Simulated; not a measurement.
# GaSb: interstitial Si

What does interstitial Si do to the electrons of GaSb (F-43m host)? The defect is relaxed in a supercell and its densities are compared with the perfect crystal's.

The COD entry's cell or inner coordinates are ideal or old and differ from later refinements, so a difference from it is no clean test against experiment.

Computed with an electronic-structure code (DFT PBE, scalar-relativistic, plane waves, PAW, unless a step's input says otherwise).

## 1. The system as given

Symmetry: F-43m, No. 216, cubic system. The conventional cell has a = 6.118 Å, b = 6.118 Å, c = 6.118 Å, α = 90.00°, β = 90.00°, γ = 90.00°. Ga (site symmetry -43m) is surrounded by 4 Sb at 2.65 Å. Around Sb (site symmetry -43m) lie 4 Ga at 2.65 Å.

As a file:

```xyz
54
Lattice="0.0000 9.1770 9.1770 9.1770 0.0000 9.1770 9.1770 9.1770 0.0000" Properties=species:S:1:pos:R:3 pbc="T T T"
Ga    0.0000    0.0000    0.0000
Ga    3.0590    3.0590    0.0000
Ga    6.1180    6.1180    0.0000
Ga    3.0590    0.0000    3.0590
Ga    6.1180    3.0590    3.0590
Ga    9.1770    6.1180    3.0590
Ga    6.1180    0.0000    6.1180
Ga    9.1770    3.0590    6.1180
Ga   12.2360    6.1180    6.1180
Ga    0.0000    3.0590    3.0590
Ga    3.0590    6.1180    3.0590
Ga    6.1180    9.1770    3.0590
Ga    3.0590    3.0590    6.1180
Ga    6.1180    6.1180    6.1180
Ga    9.1770    9.1770    6.1180
Ga    6.1180    3.0590    9.1770
Ga    9.1770    6.1180    9.1770
Ga   12.2360    9.1770    9.1770
Ga    0.0000    6.1180    6.1180
Ga    3.0590    9.1770    6.1180
Ga    6.1180   12.2360    6.1180
Ga    3.0590    6.1180    9.1770
Ga    6.1180    9.1770    9.1770
Ga    9.1770   12.2360    9.1770
Ga    6.1180    6.1180   12.2360
Ga    9.1770    9.1770   12.2360
Ga   12.2360   12.2360   12.2360
Sb    1.5295    1.5295    1.5295
Sb    4.5885    4.5885    1.5295
Sb    7.6475    7.6475    1.5295
Sb    4.5885    1.5295    4.5885
Sb    7.6475    4.5885    4.5885
Sb   10.7065    7.6475    4.5885
Sb    7.6475    1.5295    7.6475
Sb   10.7065    4.5885    7.6475
Sb   13.7655    7.6475    7.6475
Sb    1.5295    4.5885    4.5885
Sb    4.5885    7.6475    4.5885
Sb    7.6475   10.7065    4.5885
Sb    4.5885    4.5885    7.6475
Sb    7.6475    7.6475    7.6475
Sb   10.7065   10.7065    7.6475
Sb    7.6475    4.5885   10.7065
Sb   10.7065    7.6475   10.7065
Sb   13.7655   10.7065   10.7065
Sb    1.5295    7.6475    7.6475
Sb    4.5885   10.7065    7.6475
Sb    7.6475   13.7655    7.6475
Sb    4.5885    7.6475   10.7065
Sb    7.6475   10.7065   10.7065
Sb   10.7065   13.7655   10.7065
Sb    7.6475    7.6475   13.7655
Sb   10.7065   10.7065   13.7655
Sb   13.7655   13.7655   13.7655
```

The runs take a perfect supercell of 54 atoms; the defect goes to fractional position (0.917, 0.167, 0.083).

## 2. The perfect supercell

The input, input.yaml:

```yaml
crystal:
  lattice:
    - [0.0, 9.177, 9.177]
    - [9.177, 0.0, 9.177]
    - [9.177, 9.177, 0.0]
  atoms:
    - { symbol: Ga, position: [0.0, 0.0, 0.0] }
    - { symbol: Ga, position: [0.0, 0.0, 0.333333] }
    - { symbol: Ga, position: [0.0, 0.0, 0.666667] }
    - { symbol: Ga, position: [0.0, 0.333333, 0.0] }
    - { symbol: Ga, position: [0.0, 0.333333, 0.333333] }
    - { symbol: Ga, position: [0.0, 0.333333, 0.666667] }
    - { symbol: Ga, position: [0.0, 0.666667, 0.0] }
    - { symbol: Ga, position: [0.0, 0.666667, 0.333333] }
    - { symbol: Ga, position: [0.0, 0.666667, 0.666667] }
    - { symbol: Ga, position: [0.333333, 0.0, 0.0] }
    - { symbol: Ga, position: [0.333333, 0.0, 0.333333] }
    - { symbol: Ga, position: [0.333333, 0.0, 0.666667] }
    - { symbol: Ga, position: [0.333333, 0.333333, 0.0] }
    - { symbol: Ga, position: [0.333333, 0.333333, 0.333333] }
    - { symbol: Ga, position: [0.333333, 0.333333, 0.666667] }
    - { symbol: Ga, position: [0.333333, 0.666667, 0.0] }
    - { symbol: Ga, position: [0.333333, 0.666667, 0.333333] }
    - { symbol: Ga, position: [0.333333, 0.666667, 0.666667] }
    - { symbol: Ga, position: [0.666667, 0.0, 0.0] }
    - { symbol: Ga, position: [0.666667, 0.0, 0.333333] }
    - { symbol: Ga, position: [0.666667, 0.0, 0.666667] }
    - { symbol: Ga, position: [0.666667, 0.333333, 0.0] }
    - { symbol: Ga, position: [0.666667, 0.333333, 0.333333] }
    - { symbol: Ga, position: [0.666667, 0.333333, 0.666667] }
    - { symbol: Ga, position: [0.666667, 0.666667, 0.0] }
    - { symbol: Ga, position: [0.666667, 0.666667, 0.333333] }
    - { symbol: Ga, position: [0.666667, 0.666667, 0.666667] }
    - { symbol: Sb, position: [0.083333, 0.083333, 0.083333] }
    - { symbol: Sb, position: [0.083333, 0.083333, 0.416667] }
    - { symbol: Sb, position: [0.083333, 0.083333, 0.75] }
    - { symbol: Sb, position: [0.083333, 0.416667, 0.083333] }
    - { symbol: Sb, position: [0.083333, 0.416667, 0.416667] }
    - { symbol: Sb, position: [0.083333, 0.416667, 0.75] }
    - { symbol: Sb, position: [0.083333, 0.75, 0.083333] }
    - { symbol: Sb, position: [0.083333, 0.75, 0.416667] }
    - { symbol: Sb, position: [0.083333, 0.75, 0.75] }
    - { symbol: Sb, position: [0.416667, 0.083333, 0.083333] }
    - { symbol: Sb, position: [0.416667, 0.083333, 0.416667] }
    - { symbol: Sb, position: [0.416667, 0.083333, 0.75] }
    - { symbol: Sb, position: [0.416667, 0.416667, 0.083333] }
    - { symbol: Sb, position: [0.416667, 0.416667, 0.416667] }
    - { symbol: Sb, position: [0.416667, 0.416667, 0.75] }
    - { symbol: Sb, position: [0.416667, 0.75, 0.083333] }
    - { symbol: Sb, position: [0.416667, 0.75, 0.416667] }
    - { symbol: Sb, position: [0.416667, 0.75, 0.75] }
    - { symbol: Sb, position: [0.75, 0.083333, 0.083333] }
    - { symbol: Sb, position: [0.75, 0.083333, 0.416667] }
    - { symbol: Sb, position: [0.75, 0.083333, 0.75] }
    - { symbol: Sb, position: [0.75, 0.416667, 0.083333] }
    - { symbol: Sb, position: [0.75, 0.416667, 0.416667] }
    - { symbol: Sb, position: [0.75, 0.416667, 0.75] }
    - { symbol: Sb, position: [0.75, 0.75, 0.083333] }
    - { symbol: Sb, position: [0.75, 0.75, 0.416667] }
    - { symbol: Sb, position: [0.75, 0.75, 0.75] }
basis:
  ecutwfc: 420
  fft_grid_basis: typed
kpoints:
  mp_grid: { grid: [1, 1, 1] }
hamiltonian:
  xc: pbe
  pseudopotentials: { kind: paw }
scf:
  occupations: { method: gaussian, width: 0.05 }
output:
  forces: true
  stress: false
  eigenvalues: true
  bader: false
  write_density: true
  volumetric_format: npy
```

Run with:

```
> dft run input.yaml --threads 8 --pin off --max-ram 16384MiB --backend cpu --events-out ev --progress --plain --runs-dir out
```

Standard output, cut to the lines that bear on the results:

```text
Warning: the atoms were moved onto the symmetric positions of the space group found under crystal.symmetry.tolerance 1.0e-5 (fractional; no operation is sought that the atoms, as they stand in a round, miss by more than twice it, and no atom is moved by as much as it), and the run uses [...]
Warning: RAYON_NUM_THREADS=8 ignored (pool sized by the plan → 8); use --threads N
[...]
Pseudopotentials: kind: paw
Pseudopotential: Ga, paw, valence charge 13, recommended cutoff 420 eV (normal), Ga.paw
Pseudopotential: Sb, paw, valence charge 15, recommended cutoff 420 eV (normal), Sb.paw
Functional definition: PBE
[...]
Crystal: 54 atoms, lattice volume = 1545.725 Å³
Basis set: ecut = 420 eV, 30395 PW (Γ), exchange–correlation on 180×180×180 points (8 copies of the dense FFT grid, shifted against one another)
[...]
SCF iter   8: F=-277214.916381 eV  HF=-277214.916381 eV  |F-HF|=1.16e-9  |Δ(HF+E_count)|=   6.93e-7  Δρ=9.63e-7  dr2=1.48e-8  ethr=1.32e-11  ⟨swp⟩=10.0  Hψ=1830  notcnv=0
[...]
SCF converged after 8 iterations
Free energy (F): -277214.916381 eV
[...]
E sigma→0 (E₀):  -277214.873823 eV
Entropy (-TS):   -0.085116 eV (-1.576 meV/atom)
Fermi energy:    7.832210 eV
[...]
--- Forces (eV/Å), atoms counted from 1 ---
  atom   1  Ga    -0.00000000    -0.00000000    -0.00000000
  atom   2  Ga    -0.00000000    -0.00000000    -0.00000000
  atom   3  Ga    -0.00000000    -0.00000000    -0.00000000
  atom   4  Ga    -0.00000000    -0.00000000    -0.00000000
  atom   5  Ga    -0.00000000    -0.00000000    -0.00000000
  atom   6  Ga    -0.00000000    -0.00000000    -0.00000000
  atom   7  Ga    -0.00000000    -0.00000000    -0.00000000
  atom   8  Ga    -0.00000000    -0.00000000    -0.00000000
[...]
--- Band table (eV) ---
[...]
```

It took 9.2 s on 8 threads of Arm Neoverse V2, shared host; peak memory 2.2 GiB.

## 3. Relaxing the defect cell

Atoms within 3.2 Å of the site are nudged at random by about 0.03 Å, and the nearest get small starting moments, so that symmetry and spin can break.

Edit input.yaml of step 2 so:

```diff
@@ -6,6 +6,6 @@
   atoms:
-    - { symbol: Ga, position: [0.0, 0.0, 0.0] }
+    - { symbol: Ga, position: [-0.0024144769, -0.0014204321, 0.0010390335], spin: 0.5 }
     - { symbol: Ga, position: [0.0, 0.0, 0.333333] }
     - { symbol: Ga, position: [0.0, 0.0, 0.666667] }
-    - { symbol: Ga, position: [0.0, 0.333333, 0.0] }
+    - { symbol: Ga, position: [0.0007253592, 0.3309798486, 0.0018594573], spin: 0.5 }
     - { symbol: Ga, position: [0.0, 0.333333, 0.333333] }
@@ -33,3 +33,3 @@
     - { symbol: Ga, position: [0.666667, 0.666667, 0.666667] }
-    - { symbol: Sb, position: [0.083333, 0.083333, 0.083333] }
+    - { symbol: Sb, position: [0.0821407489, 0.0870475681, 0.0806261298], spin: 0.5 }
     - { symbol: Sb, position: [0.083333, 0.083333, 0.416667] }
@@ -51,6 +51,6 @@
     - { symbol: Sb, position: [0.416667, 0.75, 0.75] }
-    - { symbol: Sb, position: [0.75, 0.083333, 0.083333] }
+    - { symbol: Sb, position: [0.7525016175, 0.0802718883, 0.0848954758] }
     - { symbol: Sb, position: [0.75, 0.083333, 0.416667] }
     - { symbol: Sb, position: [0.75, 0.083333, 0.75] }
-    - { symbol: Sb, position: [0.75, 0.416667, 0.083333] }
+    - { symbol: Sb, position: [0.748074592, 0.4158410313, 0.0804322641] }
     - { symbol: Sb, position: [0.75, 0.416667, 0.416667] }
@@ -60,2 +60,5 @@
     - { symbol: Sb, position: [0.75, 0.75, 0.75] }
+    - { symbol: Si, position: [0.9185395787, 0.1637364443, 0.0852782027], spin: 0.5 }
+magnetization:
+  spin_polarized: true
 basis:
@@ -73,5 +76,10 @@
   stress: false
-  eigenvalues: true
+  eigenvalues: false
   bader: false
-  write_density: true
+  write_density: false
   volumetric_format: npy
+  populations: true
+relax:
+  adjacent_minimum: "off"
+  max_steps: 30
+  f_tol: 0.05
```

Run with:

```
> dft run input.yaml --threads 8 --pin off --max-ram 16384MiB --backend cpu --events-out ev --progress --plain --runs-dir out
```

Standard output:

```text
settings of this run that can trade accuracy for cost: output.eigenvalues: false. Do not mix this run's numbers with those of runs without the same settings; the input reference describes each key
Warning: RAYON_NUM_THREADS=8 ignored (pool sized by the plan → 8); use --threads N
Engine: dft, aarch64-unknown-linux-gnu
[... 3 set-up lines as earlier in the session ...]
Pseudopotential: Si, paw, valence charge 4, recommended cutoff 420 eV (normal), Si.paw
[... 1 set-up line as earlier in the session ...]
  parameter kappa = 0.804
  parameter beta = 0.06672455060314922
  exchange = pbe_x(kappa = kappa, mu = beta*pi^2/3)
  correlation = pbe_c(beta = beta)
Crystal: 55 atoms, lattice volume = 1545.725 Å³
Basis set: ecut = 420 eV, 30395 PW (Γ), exchange–correlation on 180×180×180 points (8 copies of the dense FFT grid, shifted against one another)
Bands: 458, of which v1, the nominal top of the filled ones, is band 380 counted from 1 (379 counted from 0)
Symmetry: 1 space group operations
Space group: P1 (ITA 1), of the structure as read, at distance tolerance 1.2e-4 Å
Magnetic group: BNS 1.1 (UNI 1), of the structure as read, at distance tolerance 1.2e-4 Å
k-points: 1
Non-local potential: Ga, projectors of the file, l = 0: 2, l = 1: 2, l = 2: 3, l = 3: 1
Non-local potential: Sb, projectors of the file, l = 0: 2, l = 1: 2, l = 2: 2, l = 3: 2
Non-local potential: Si, projectors of the file, l = 0: 2, l = 1: 2, l = 2: 2
PAW form: soft (Blöchl's): semilocal exchange-correlation on the pseudo side does not see the compensation charge
PAW one-centre angular grid: Ga, 590 points (default); XC on 64 Gauss nodes
PAW one-centre angular grid: Sb, 590 points (default); XC on 64 Gauss nodes
PAW one-centre angular grid: Si, 110 points (default); XC on 64 Gauss nodes
Initial density: superposition of atomic densities (chi_scale 0.1, normalization cell)
Starting moments: Σ|m| = 2 μB on 4 of 55 sites
Initial wavefunctions: pseudopotential atomic-orbital guess
Functional: x = pbe(κ = 0.804, μ = 0.2195149727645171), c = pbe(β = 0.06672455060314922)
iter 1 solved again at ethr=2.20e-3 eV; its pass at ethr=3.10e-3 eV (dr2=1.67e1 eV) is discarded
SCF iter   1: F=—  HF=-277845.207654 eV  |F-HF|=—  |Δ(HF+E_count)|=         —  Δρ=1.80e-2 (↑1.78e-2 ↓1.80e-2)  dr2=1.69e1  dr2_m=1.22e0  M=0.146 μB ∫|m|=0.475 μB  β_m=0.30  ethr=2.20e-3  ⟨swp⟩=4.0  Hψ=4961  notcnv=0
preconditioner: auto → Resta (q_TF=auto, 2.424 Å⁻¹)  ε∞=3.4  [insulator: Δε(μ)=0.096 eV  Ē_g=13.434 eV  σ=0.050 eV  W_gap=0.82  n_scr=338 (ndim 8)  ℏωp=20.9 eV  f_vac=0.006  D(μ)=11.32/eV (n_scr^D=50)  ε∞_Penn≈3.4]
spin=Collinear: Resta preconditioning applied to the charge; magnetization (m = ρ↑ − ρ↓) channel mixes plain (no charge-response kernel on spin).
SCF iter   2: F=—  HF=-277843.596921 eV  |F-HF|=—  |Δ(HF+E_count)|=    1.61e0  Δρ=1.33e-2 (↑1.31e-2 ↓1.33e-2)  dr2=8.40e0  dr2_m=6.10e-1  M=0.030 μB ∫|m|=0.396 μB  β_m=0.30  ethr=2.20e-3  ⟨swp⟩=3.0  Hψ=1904  notcnv=0
SCF iter   3: F=—  HF=-277842.625995 eV  |F-HF|=—  |Δ(HF+E_count)|=   9.71e-1  Δρ=6.56e-3 (↑6.06e-3 ↓6.56e-3)  dr2=1.40e0  dr2_m=3.04e-1  M=0.079 μB ∫|m|=0.387 μB  β_m=0.30  ethr=1.11e-3  ⟨swp⟩=3.0  Hψ=2437  notcnv=0  defer=76
SCF iter   4: F=—  HF=-277842.611529 eV  |F-HF|=—  |Δ(HF+E_count)|=   1.45e-2  Δρ=3.71e-3 (↑3.59e-3 ↓3.71e-3)  dr2=3.07e-1  dr2_m=1.52e-1  M=0.080 μB ∫|m|=0.340 μB  β_m=0.30  ethr=1.84e-4  ⟨swp⟩=2.0  Hψ=1012  notcnv=0  defer=86
SCF iter   5: F=—  HF=-277842.674169 eV  |F-HF|=—  |Δ(HF+E_count)|=   6.26e-2  Δρ=2.46e-3 (↑2.46e-3 ↓2.45e-3)  dr2=5.52e-2  dr2_m=7.58e-2  M=0.076 μB ∫|m|=0.295 μB  β_m=0.30  ethr=4.05e-5  ⟨swp⟩=2.0  Hψ=1552  notcnv=0  defer=86
SCF iter   6: F=—  HF=-277842.726593 eV  |F-HF|=—  |Δ(HF+E_count)|=   5.24e-2  Δρ=1.73e-3 (↑1.65e-3 ↓1.73e-3)  dr2=1.22e-2  dr2_m=3.80e-2  M=0.059 μB ∫|m|=0.256 μB  β_m=0.30  ethr=7.27e-6  ⟨swp⟩=2.0  Hψ=1676  notcnv=0  defer=140
[... 140 lines left out ...]
    - { symbol: Sb, position: [0.08711154188070155, 0.0842951863949151, 0.41387570382606176] }
    - { symbol: Sb, position: [0.08560820144824278, 0.07668354672387113, 0.753570505939121] }
    - { symbol: Sb, position: [0.08687208969160132, 0.4185424993485406, 0.09610113505930784] }
    - { symbol: Sb, position: [0.07037805533975186, 0.40181314764666076, 0.4589535396995451] }
    - { symbol: Sb, position: [0.0856492340193829, 0.41725918907539045, 0.7537477967269121] }
    - { symbol: Sb, position: [0.08683581288113296, 0.7316263025143886, 0.0960758171844508] }
    - { symbol: Sb, position: [0.08705984746419504, 0.7476915776654844, 0.41395070898796593] }
    - { symbol: Sb, position: [0.08737190409735085, 0.7501307634250826, 0.7455216173430734] }
    - { symbol: Sb, position: [0.41994057233188903, 0.08531170122917048, 0.07611333987211827] }
    - { symbol: Sb, position: [0.4162235729467316, 0.08425618891745465, 0.41375249833351424] }
    - { symbol: Sb, position: [0.42629189938137735, 0.08554458006923327, 0.7356983103932926] }
    - { symbol: Sb, position: [0.3998376077922002, 0.41857557890420777, 0.09611469119512328] }
    - { symbol: Sb, position: [0.41613059615534864, 0.41886355027464184, 0.41380497212117845] }
    - { symbol: Sb, position: [0.41837526125286134, 0.41905950031144684, 0.7454669729358576] }
    - { symbol: Sb, position: [0.41985071022087844, 0.7518113553562524, 0.07612425490710373] }
    - { symbol: Sb, position: [0.42010885220922023, 0.7517564990299141, 0.40942920851019604] }
    - { symbol: Sb, position: [0.4182678107129876, 0.7502754576069945, 0.7454907694587697] }
    - { symbol: Sb, position: [0.7492251700702366, 0.08020765182702833, 0.08140203027330056] }
    - { symbol: Sb, position: [0.758570133449946, 0.09044915712391949, 0.3936517263765164] }
    - { symbol: Sb, position: [0.753955166114376, 0.08549121331326515, 0.7357326238466635] }
    - { symbol: Sb, position: [0.7490582371657359, 0.4224068423775529, 0.08137966504322969] }
    - { symbol: Sb, position: [0.7526697868941421, 0.4187731161496871, 0.41401884948425727] }
    - { symbol: Sb, position: [0.7443070869232845, 0.4173343990408488, 0.7541236813492223] }
    - { symbol: Sb, position: [0.7535837666534735, 0.7516643988205935, 0.07615468002684411] }
    - { symbol: Sb, position: [0.7526783437302563, 0.7475235382810798, 0.41407710398094655] }
    - { symbol: Sb, position: [0.7539294306685791, 0.7579078723926631, 0.7357262981402868] }
    - { symbol: Si, position: [0.8711449158908129, 0.20329574006198597, 0.05552990855625839] }
--- Löwdin populations: 55 sites ---
  site symbol       q [e]    m [muB]
     0     Ga     13.1855    -0.0000
     1     Ga     13.2618    -0.0000
     2     Ga     13.2481     0.0000
     3     Ga     13.1851    -0.0000
     4     Ga     13.2537    -0.0000
     5     Ga     13.2391    -0.0000
     6     Ga     13.2479    -0.0000
     7     Ga     13.2536    -0.0000
     8     Ga     13.2482     0.0000
     9     Ga     13.2781    -0.0000
    10     Ga     13.2540    -0.0000
    11     Ga     13.2481     0.0000
    12     Ga     13.2477    -0.0000
    13     Ga     13.2538    -0.0000
    14     Ga     13.2480     0.0000
    15     Ga     13.2478    -0.0000
    16     Ga     13.2540    -0.0000
    17     Ga     13.2485    -0.0000
    18     Ga     13.2781    -0.0000
    19     Ga     13.2617    -0.0000
    20     Ga     13.2592     0.0000
    21     Ga     13.1844    -0.0000
    22     Ga     13.2617    -0.0000
    23     Ga     13.2481    -0.0000
    24     Ga     13.2782    -0.0000
    25     Ga     13.2540    -0.0000
    26     Ga     13.2482    -0.0000
    27     Sb     14.6770     0.0000
    28     Sb     14.7018     0.0000
    29     Sb     14.7203     0.0000
    30     Sb     14.7105     0.0000
    31     Sb     14.8283     0.0000
    32     Sb     14.7205     0.0000
    33     Sb     14.7105     0.0000
    34     Sb     14.7017     0.0000
    35     Sb     14.7019     0.0000
    36     Sb     14.6892     0.0000
    37     Sb     14.7019     0.0000
    38     Sb     14.7039    -0.0000
    39     Sb     14.7105     0.0000
    40     Sb     14.7019     0.0000
    41     Sb     14.7019     0.0000
    42     Sb     14.6891     0.0000
    43     Sb     14.7058     0.0000
    44     Sb     14.7019     0.0000
    45     Sb     14.6761     0.0000
    46     Sb     14.6959    -0.0000
    47     Sb     14.7037    -0.0000
    48     Sb     14.6755     0.0000
    49     Sb     14.7017     0.0000
    50     Sb     14.7207     0.0000
    51     Sb     14.6888     0.0000
    52     Sb     14.7017     0.0000
    53     Sb     14.7036    -0.0000
    54     Si      4.0272    -0.0000
  spilling = 0.001644 (of n_electrons = 760.000000)
settings of this run that can trade accuracy for cost: output.eigenvalues: false. Do not mix this run's numbers with those of runs without the same settings; the input reference describes each key
```

Run time: 6.9 min. Hardware: 8 threads of Arm Neoverse V2, shared host; peak memory 3.9 GiB.

```tsv
step	energy from step 1 (eV)	largest force component (eV/Å)
1	0.000	20.167
2	-4.985	4.327
3	-6.011	1.767
4	-6.253	0.539
5	-6.300	0.102
6	-6.313	0.068
7	-6.322	0.063
8	-6.328	0.064
9	-6.340	0.106
10	-6.336	0.150
11	-6.349	0.033
12	-6.353	0.059
13	-6.361	0.113
14	-6.391	0.193
15	-6.461	0.332
16	-6.587	0.338
17	-6.684	0.161
18	-6.778	0.123
19	-6.802	0.117
20	-6.811	0.036
21	-6.811	0.036
```

[end of part 1 of 3]
